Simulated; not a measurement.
# BCl₃H₅NSi: a spread of methods and bases

How do the results and run time of BCl₃H₅NSi respond when the settings are drawn wide?

Program: an electronic-structure code, Gaussian basis. Level of theory: the settings change from run to run. These are calculated values, not measurements.

## 1. The relaxed structure

The structure was relaxed beforehand with PBE0-D4 in a triple-zeta def2 set.

SMILES `[SiH3][NH2+][B-](Cl)(Cl)Cl`, 11 atoms, charge 0, spin multiplicity 1.

Atoms are counted from 1 here; the program's logs count them from 0.

Bond lengths: Si1–N2 1.833 Å, Si1–H7 1.469 Å, Si1–H8 1.484 Å, Si1–H9 1.474 Å, N2–B3 1.610 Å, N2–H10 1.019 Å, N2–H11 1.020 Å, B3–Cl4 1.830 Å, B3–Cl5 1.827 Å, B3–Cl6 1.839 Å. Angles: N2–Si1–H7 109.1°, N2–Si1–H8 103.7°, N2–Si1–H9 106.5°, H7–Si1–H8 111.6°, H7–Si1–H9 115.0°, H8–Si1–H9 110.3°, Si1–N2–B3 114.8°, Si1–N2–H10 111.6°, Si1–N2–H11 110.0°, B3–N2–H10 107.0°, B3–N2–H11 106.6°, H10–N2–H11 106.4°, N2–B3–Cl4 106.0°, N2–B3–Cl5 106.4°, N2–B3–Cl6 105.2°, Cl4–B3–Cl5 112.9°, Cl4–B3–Cl6 112.9°, Cl5–B3–Cl6 112.7°.

## 2. LC-wPBE/aug-pcseg-2

Options: high accuracy.

File in.yaml:

```yaml
crystal:
  periodic: [false, false, false]
  atoms:
    - {symbol: Si, position_ang: [-0.301107, -1.147144, 0.962169]}
    - {symbol: N, position_ang: [0.660317, -0.102939, -0.197120]}
    - {symbol: B, position_ang: [-0.142250, 1.159223, -0.793409]}
    - {symbol: Cl, position_ang: [-1.319149, 0.475680, -2.016365]}
    - {symbol: Cl, position_ang: [1.109023, 2.257455, -1.547006]}
    - {symbol: Cl, position_ang: [-0.980232, 1.924790, 0.653856]}
    - {symbol: H, position_ang: [-1.714637, -1.132019, 0.562370]}
    - {symbol: H, position_ang: [0.297079, -2.495354, 0.800524]}
    - {symbol: H, position_ang: [-0.030466, -0.627480, 2.315095]}
    - {symbol: H, position_ang: [1.002329, -0.641267, -0.991926]}
    - {symbol: H, position_ang: [1.484493, 0.272051, 0.272411]}
basis:
  gaussian: {orbitals: aug-pcseg-2}
hamiltonian: {xc: {name: LC-wPBE}}
accuracy: high
output: {forces: true}
```

Launch:

```sh
dft run in.yaml --threads 4 --pin off --events-out ev --progress --plain --max-ram 11315MiB
```

Log:

```text
Functional definition: LC-wPBE
  name "LC-wPBE"
  cite "Vydrov & Scuseria, J. Chem. Phys. 125, 234109 (2006) doi:10.1063/1.2409292"
  cite "Heyd & Scuseria, J. Chem. Phys. 120, 7274 (2004) doi:10.1063/1.1668634"
  cite "Ernzerhof & Perdew, J. Chem. Phys. 109, 3313 (1998) doi:10.1063/1.476928"
  cite "Perdew, Burke & Ernzerhof, Phys. Rev. Lett. 77, 3865 (1996) doi:10.1103/PhysRevLett.77.3865"
  parent pbe
  parameter omega = 0.4/bohr
  exchange = pbe_x_sr(omega) + exact_x_lr(omega)
  correlation = pbe_c
6237 factors; integrals over basis functions are off by at most 3.5e-9 eV
1478 factors; integrals over basis functions are off by at most 2.0e-9 eV
mean field evaluation 1: about -47683.5159 eV, gradient 4.3e1 eV
mean field evaluation 2: about -47685.0887 eV, gradient 3.5e1 eV
mean field evaluation 4: about -47687.3215 eV, gradient 1.8e0 eV
mean field evaluation 8: about -47687.3408 eV, gradient 1.5e-1 eV
mean field evaluation 16: about -47687.3409 eV, gradient 2.1e-5 eV
mean field -47687.34092187 eV, -1752.4774552381 hartree, gradient 5.3e-8 eV, S^2 0.000000; 0 other end points of the search recorded, 0 dependent functions left out
the calculation of the forces begins
reference -47687.34092187 eV, -1752.4774552381 hartree; 41, 41 occupied and 366, 366 virtual orbitals, 6237 factors
Total energy: -47687.34092187 eV, -1752.4774552381 hartree
Atom 0 at    -0.301107    -1.147144     0.962169 Å, force     0.009798    -0.029815    -0.004899 eV/Å
Atom 1 at     0.660317    -0.102939    -0.197120 Å, force     0.034443    -0.021863     0.014106 eV/Å
Atom 2 at    -0.142250     1.159223    -0.793409 Å, force    -0.017022    -0.006997     0.024599 eV/Å
Atom 3 at    -1.319149     0.475680    -2.016365 Å, force     0.077647     0.060747     0.072698 eV/Å
Atom 4 at     1.109023     2.257455    -1.547006 Å, force    -0.083189    -0.063282     0.042325 eV/Å
Atom 5 at    -0.980232     1.924790     0.653856 Å, force     0.055270    -0.036257    -0.117105 eV/Å
Atom 6 at    -1.714637    -1.132019     0.562370 Å, force     0.078732     0.003294     0.027967 eV/Å
Atom 7 at     0.297079    -2.495354     0.800524 Å, force    -0.034172     0.082820     0.009288 eV/Å
Atom 8 at    -0.030466    -0.627480     2.315095 Å, force    -0.015430    -0.025079    -0.079320 eV/Å
Atom 9 at     1.002329    -0.641267    -0.991926 Å, force    -0.036983     0.047319     0.046086 eV/Å
Atom 10 at     1.484493     0.272051     0.272411 Å, force    -0.069094    -0.010886    -0.035745 eV/Å
Dipole moment:     0.509056    -1.005371     0.547934 e Å
```

It took 93 s on 4 threads of Arm Neoverse V1, shared host; peak memory 7.5 GiB.

Largest force 0.134 eV/Å, dipole 6.02 D.

## 3. SVWN5/aug-cc-pVTZ

Set apart from the defaults: the search for lower states set to full.

Changes to in.yaml since step 2:

```diff
@@ -15,5 +15,4 @@
 basis:
-  gaussian: {orbitals: aug-pcseg-2}
-hamiltonian: {xc: {name: LC-wPBE}}
-accuracy: high
-output: {forces: true}
+  gaussian: {orbitals: aug-cc-pVTZ}
+hamiltonian: {xc: {name: SVWN5}}
+scf: {lower_state_search: full}
```

Same command.

Log:

```text
Functional definition: SVWN5
  name "SVWN5"
  cite "Dirac, Proc. Camb. Phil. Soc. 26, 376 (1930) doi:10.1017/S0305004100016108"
  cite "Slater, Phys. Rev. 81, 385 (1951) doi:10.1103/PhysRev.81.385"
  cite "Vosko, Wilk & Nusair, Can. J. Phys. 58, 1200 (1980) doi:10.1139/p80-159"
  exchange = slater_x
  correlation = vwn5_c
2126 factors; their error is unknown
mean field evaluation 1: about -47517.8295 eV, gradient 7.3e1 eV
mean field evaluation 2: about -47483.4524 eV, gradient 1.4e2 eV
mean field evaluation 4: about -47528.1584 eV, gradient 1.1e1 eV
mean field evaluation 8: about -47528.4145 eV, gradient 2.0e-1 eV
mean field evaluation 16: about -47528.3495 eV, gradient 1.3e-4 eV
mean field -47528.34954815 eV, -1746.6346300221 hartree, gradient 1.7e-5 eV, S^2 0.000000; 0 other end points of the search recorded, 0 dependent functions left out
reference -47528.34961751 eV, -1746.6346325709 hartree; 41, 41 occupied and 366, 366 virtual orbitals, 2126 factors
Total energy: -47528.34961751 eV, -1746.6346325709 hartree
```

Wall time 4.9 s (4 threads of Arm Neoverse V1, shared host); peak memory 1.1 GiB.

## 4. r2SCAN50/aug-pcseg-2

Set apart from the defaults: D3(BJ) dispersion.

Changes to in.yaml since step 3:

```diff
@@ -15,4 +15,3 @@
 basis:
-  gaussian: {orbitals: aug-cc-pVTZ}
-hamiltonian: {xc: {name: SVWN5}}
-scf: {lower_state_search: full}
+  gaussian: {orbitals: aug-pcseg-2}
+hamiltonian: {xc: {name: r2SCAN50}, dispersion: d3bj}
```

Launched as before.

Log:

```text
Warning: the engine holds no damping parameters fitted to this dispersion correction and functional, so the run takes those fitted to r2scan50 beside the three-body term, which d3bj leaves out (hamiltonian.dispersion, under Limitations)
Functional definition: r2SCAN50
  name "r2SCAN50"
  cite "Bursch, Neugebauer, Ehlert & Grimme, J. Chem. Phys. 156, 134105 (2022) doi:10.1063/5.0086040"
  cite "Furness, Kaplan, Ning, Perdew & Sun, J. Phys. Chem. Lett. 11, 8208 (2020) doi:10.1021/acs.jpclett.0c02405"
  cite "Furness, Kaplan, Ning, Perdew & Sun, J. Phys. Chem. Lett. 11, 9248 (2020) doi:10.1021/acs.jpclett.0c03077"
  parent r2scan
  parameter a = 0.5
  parameter k0 = 0.174
  parameter k1 = 0.065
  parameter a1 = 4.9479
  exchange = (1 - a)*r2scan_x(k0 = k0, k1 = k1, a1 = a1) + a*exact_x
  correlation = r2scan_c
2238 factors; their error is unknown
mean field evaluation 1: about -47691.4437 eV, gradient 4.2e1 eV
mean field evaluation 2: about -47691.8642 eV, gradient 3.9e1 eV
mean field evaluation 4: about -47694.8456 eV, gradient 1.9e0 eV
mean field evaluation 8: about -47695.4004 eV, gradient 4.8e-2 eV
mean field evaluation 16: about -47695.4004 eV, gradient 1.3e-5 eV
mean field -47695.40042541 eV, -1752.7736365303 hartree, gradient 1.3e-5 eV, S^2 0.000000; 0 other end points of the search recorded, 0 dependent functions left out
reference -47695.40044182 eV, -1752.7736371332 hartree; 41, 41 occupied and 366, 366 virtual orbitals, 2238 factors
Total energy: -47695.55444213 eV, -1752.7792965402 hartree
```

It took 20 s on 4 threads of Arm Neoverse V1, shared host; peak memory 1.7 GiB.

## 5. r2SCANh/aug-cc-pVDZ

Options: atoms shaken by 0.03 Å.

File in.yaml:

```yaml
crystal:
  periodic: [false, false, false]
  atoms:
    - {symbol: Si, position_ang: [-0.301605, -1.145788, 0.967145]}
    - {symbol: N, position_ang: [0.636865, -0.071232, -0.188948]}
    - {symbol: B, position_ang: [-0.162260, 1.149887, -0.816201]}
    - {symbol: Cl, position_ang: [-1.350438, 0.487204, -2.030110]}
    - {symbol: Cl, position_ang: [1.127076, 2.267422, -1.530464]}
    - {symbol: Cl, position_ang: [-0.987168, 1.945747, 0.671979]}
    - {symbol: H, position_ang: [-1.726926, -1.190064, 0.545808]}
    - {symbol: H, position_ang: [0.276344, -2.480140, 0.811210]}
    - {symbol: H, position_ang: [-0.002511, -0.588847, 2.284014]}
    - {symbol: H, position_ang: [1.025805, -0.648699, -1.006846]}
    - {symbol: H, position_ang: [1.539932, 0.328822, 0.339996]}
basis:
  gaussian: {orbitals: aug-cc-pVDZ}
hamiltonian: {xc: {name: r2SCANh}}
output: {forces: true}
```

Same command.

Log:

```text
Functional definition: r2SCANh
  name "r2SCANh"
  cite "Bursch, Neugebauer, Ehlert & Grimme, J. Chem. Phys. 156, 134105 (2022) doi:10.1063/5.0086040"
  cite "Furness, Kaplan, Ning, Perdew & Sun, J. Phys. Chem. Lett. 11, 8208 (2020) doi:10.1021/acs.jpclett.0c02405"
  cite "Furness, Kaplan, Ning, Perdew & Sun, J. Phys. Chem. Lett. 11, 9248 (2020) doi:10.1021/acs.jpclett.0c03077"
  parent r2scan
  parameter a = 0.1
  parameter k0 = 0.174
  parameter k1 = 0.065
  parameter a1 = 4.9479
  exchange = (1 - a)*r2scan_x(k0 = k0, k1 = k1, a1 = a1) + a*exact_x
  correlation = r2scan_c
1953 factors; integrals over basis functions are off by at most 7.4e-4 eV
mean field evaluation 1: about -47688.0014 eV, gradient 5.3e1 eV
mean field evaluation 2: about -47678.6107 eV, gradient 8.1e1 eV
mean field evaluation 4: about -47693.8507 eV, gradient 3.7e0 eV
mean field evaluation 8: about -47693.9004 eV, gradient 4.4e-2 eV
mean field evaluation 16: about -47693.9004 eV, gradient 5.5e-5 eV
mean field -47693.90035996 eV, -1752.7185101417 hartree, gradient 5.5e-5 eV, S^2 0.000000; 0 other end points of the search recorded, 0 dependent functions left out
the calculation of the forces begins
reference -47693.90039076 eV, -1752.7185112737 hartree; 41, 41 occupied and 158, 158 virtual orbitals, 1953 factors
Total energy: -47693.90039076 eV, -1752.7185112737 hartree
Atom 0 at    -0.301605    -1.145788     0.967145 Å, force    -0.717802    -0.002946    -0.006164 eV/Å
Atom 1 at     0.636865    -0.071232    -0.188948 Å, force     3.230823    -0.257954    -0.366091 eV/Å
Atom 2 at    -0.162260     1.149887    -0.816201 Å, force     0.215358     0.562115     0.498278 eV/Å
Atom 3 at    -1.350438     0.487204    -2.030110 Å, force    -0.029068    -0.062282    -0.098629 eV/Å
Atom 4 at     1.127076     2.267422    -1.530464 Å, force    -0.104228    -0.001759    -0.153106 eV/Å
Atom 5 at    -0.987168     1.945747     0.671979 Å, force    -0.031127    -0.048867    -0.205993 eV/Å
Atom 6 at    -1.726926    -1.190064     0.545808 Å, force     0.146321     0.142335     0.112202 eV/Å
Atom 7 at     0.276344    -2.480140     0.811210 Å, force     0.352114    -0.469612    -0.060214 eV/Å
Atom 8 at    -0.002511    -0.588847     2.284014 Å, force    -0.041838     0.078327     0.420304 eV/Å
Atom 9 at     1.025805    -0.648699    -1.006846 Å, force    -0.558897     1.038969     1.382947 eV/Å
Atom 10 at     1.539932     0.328822     0.339996 Å, force    -2.461656    -0.978326    -1.523534 eV/Å
Dipole moment:     0.515465    -1.039427     0.519902 e Å
```

Wall time 11 s (4 threads of Arm Neoverse V1, shared host); peak memory 0.81 GiB.

Largest force 3.262 eV/Å, dipole 6.11 D.

## 6. rPW86-PBE/def2-TZVPP

This run has the search for lower states set to full.

File in.yaml:

```yaml
crystal:
  periodic: [false, false, false]
  atoms:
    - {symbol: Si, position_ang: [-0.301107, -1.147144, 0.962169]}
    - {symbol: N, position_ang: [0.660317, -0.102939, -0.197120]}
    - {symbol: B, position_ang: [-0.142250, 1.159223, -0.793409]}
    - {symbol: Cl, position_ang: [-1.319149, 0.475680, -2.016365]}
    - {symbol: Cl, position_ang: [1.109023, 2.257455, -1.547006]}
    - {symbol: Cl, position_ang: [-0.980232, 1.924790, 0.653856]}
    - {symbol: H, position_ang: [-1.714637, -1.132019, 0.562370]}
    - {symbol: H, position_ang: [0.297079, -2.495354, 0.800524]}
    - {symbol: H, position_ang: [-0.030466, -0.627480, 2.315095]}
    - {symbol: H, position_ang: [1.002329, -0.641267, -0.991926]}
    - {symbol: H, position_ang: [1.484493, 0.272051, 0.272411]}
basis:
  gaussian: {orbitals: def2-TZVPP}
hamiltonian: {xc: {name: rPW86-PBE}}
scf: {lower_state_search: full}
output: {forces: true}
```

Launched as before.

Log:

```text
Functional definition: rPW86-PBE
  name "rPW86-PBE"
  cite "Murray, Lee & Langreth, J. Chem. Theory Comput. 5, 2754 (2009) doi:10.1021/ct900365q"
  cite "Perdew, Burke & Ernzerhof, Phys. Rev. Lett. 77, 3865 (1996) doi:10.1103/PhysRevLett.77.3865"
  parent pbe
  exchange = rpw86_x
  correlation = pbe_c
1789 factors; their error is unknown
mean field evaluation 1: about -47735.2216 eV, gradient 6.8e1 eV
mean field evaluation 2: about -47711.5096 eV, gradient 1.2e2 eV
mean field evaluation 4: about -47743.9391 eV, gradient 9.4e0 eV
mean field evaluation 8: about -47744.1224 eV, gradient 1.7e-1 eV
mean field evaluation 16: about -47744.0781 eV, gradient 2.6e-4 eV
mean field -47744.07812404 eV, -1754.5625089602 hartree, gradient 8.2e-6 eV, S^2 0.000000; 0 other end points of the search recorded, 0 dependent functions left out
the calculation of the forces begins
reference -47744.07824841 eV, -1754.5625135306 hartree; 41, 41 occupied and 259, 259 virtual orbitals, 1789 factors
Total energy: -47744.07824841 eV, -1754.5625135306 hartree
Atom 0 at    -0.301107    -1.147144     0.962169 Å, force    -0.182911    -0.298632     0.289393 eV/Å
Atom 1 at     0.660317    -0.102939    -0.197120 Å, force     0.130641    -0.061965    -0.013276 eV/Å
Atom 2 at    -0.142250     1.159223    -0.793409 Å, force    -0.032177     0.116937    -0.075936 eV/Å
Atom 3 at    -1.319149     0.475680    -2.016365 Å, force    -0.311724    -0.163423    -0.341908 eV/Å
Atom 4 at     1.109023     2.257455    -1.547006 Å, force     0.323792     0.297294    -0.201075 eV/Å
Atom 5 at    -0.980232     1.924790     0.653856 Å, force    -0.228616     0.260929     0.365494 eV/Å
Atom 6 at    -1.714637    -1.132019     0.562370 Å, force    -0.048792    -0.019074    -0.001185 eV/Å
Atom 7 at     0.297079    -2.495354     0.800524 Å, force     0.018009    -0.064204     0.001454 eV/Å
Atom 8 at    -0.030466    -0.627480     2.315095 Å, force     0.005573     0.002329     0.056466 eV/Å
Atom 9 at     1.002329    -0.641267    -0.991926 Å, force     0.112483    -0.131217    -0.167943 eV/Å
Atom 10 at     1.484493     0.272051     0.272411 Å, force     0.213722     0.061026     0.088516 eV/Å
Dipole moment:     0.488413    -0.943026     0.509896 e Å
```

It took 10 s on 4 threads of Arm Neoverse V1, shared host; peak memory 0.61 GiB.

Largest force 0.504 eV/Å, dipole 5.66 D.

(Continued in part 2 of 2.)
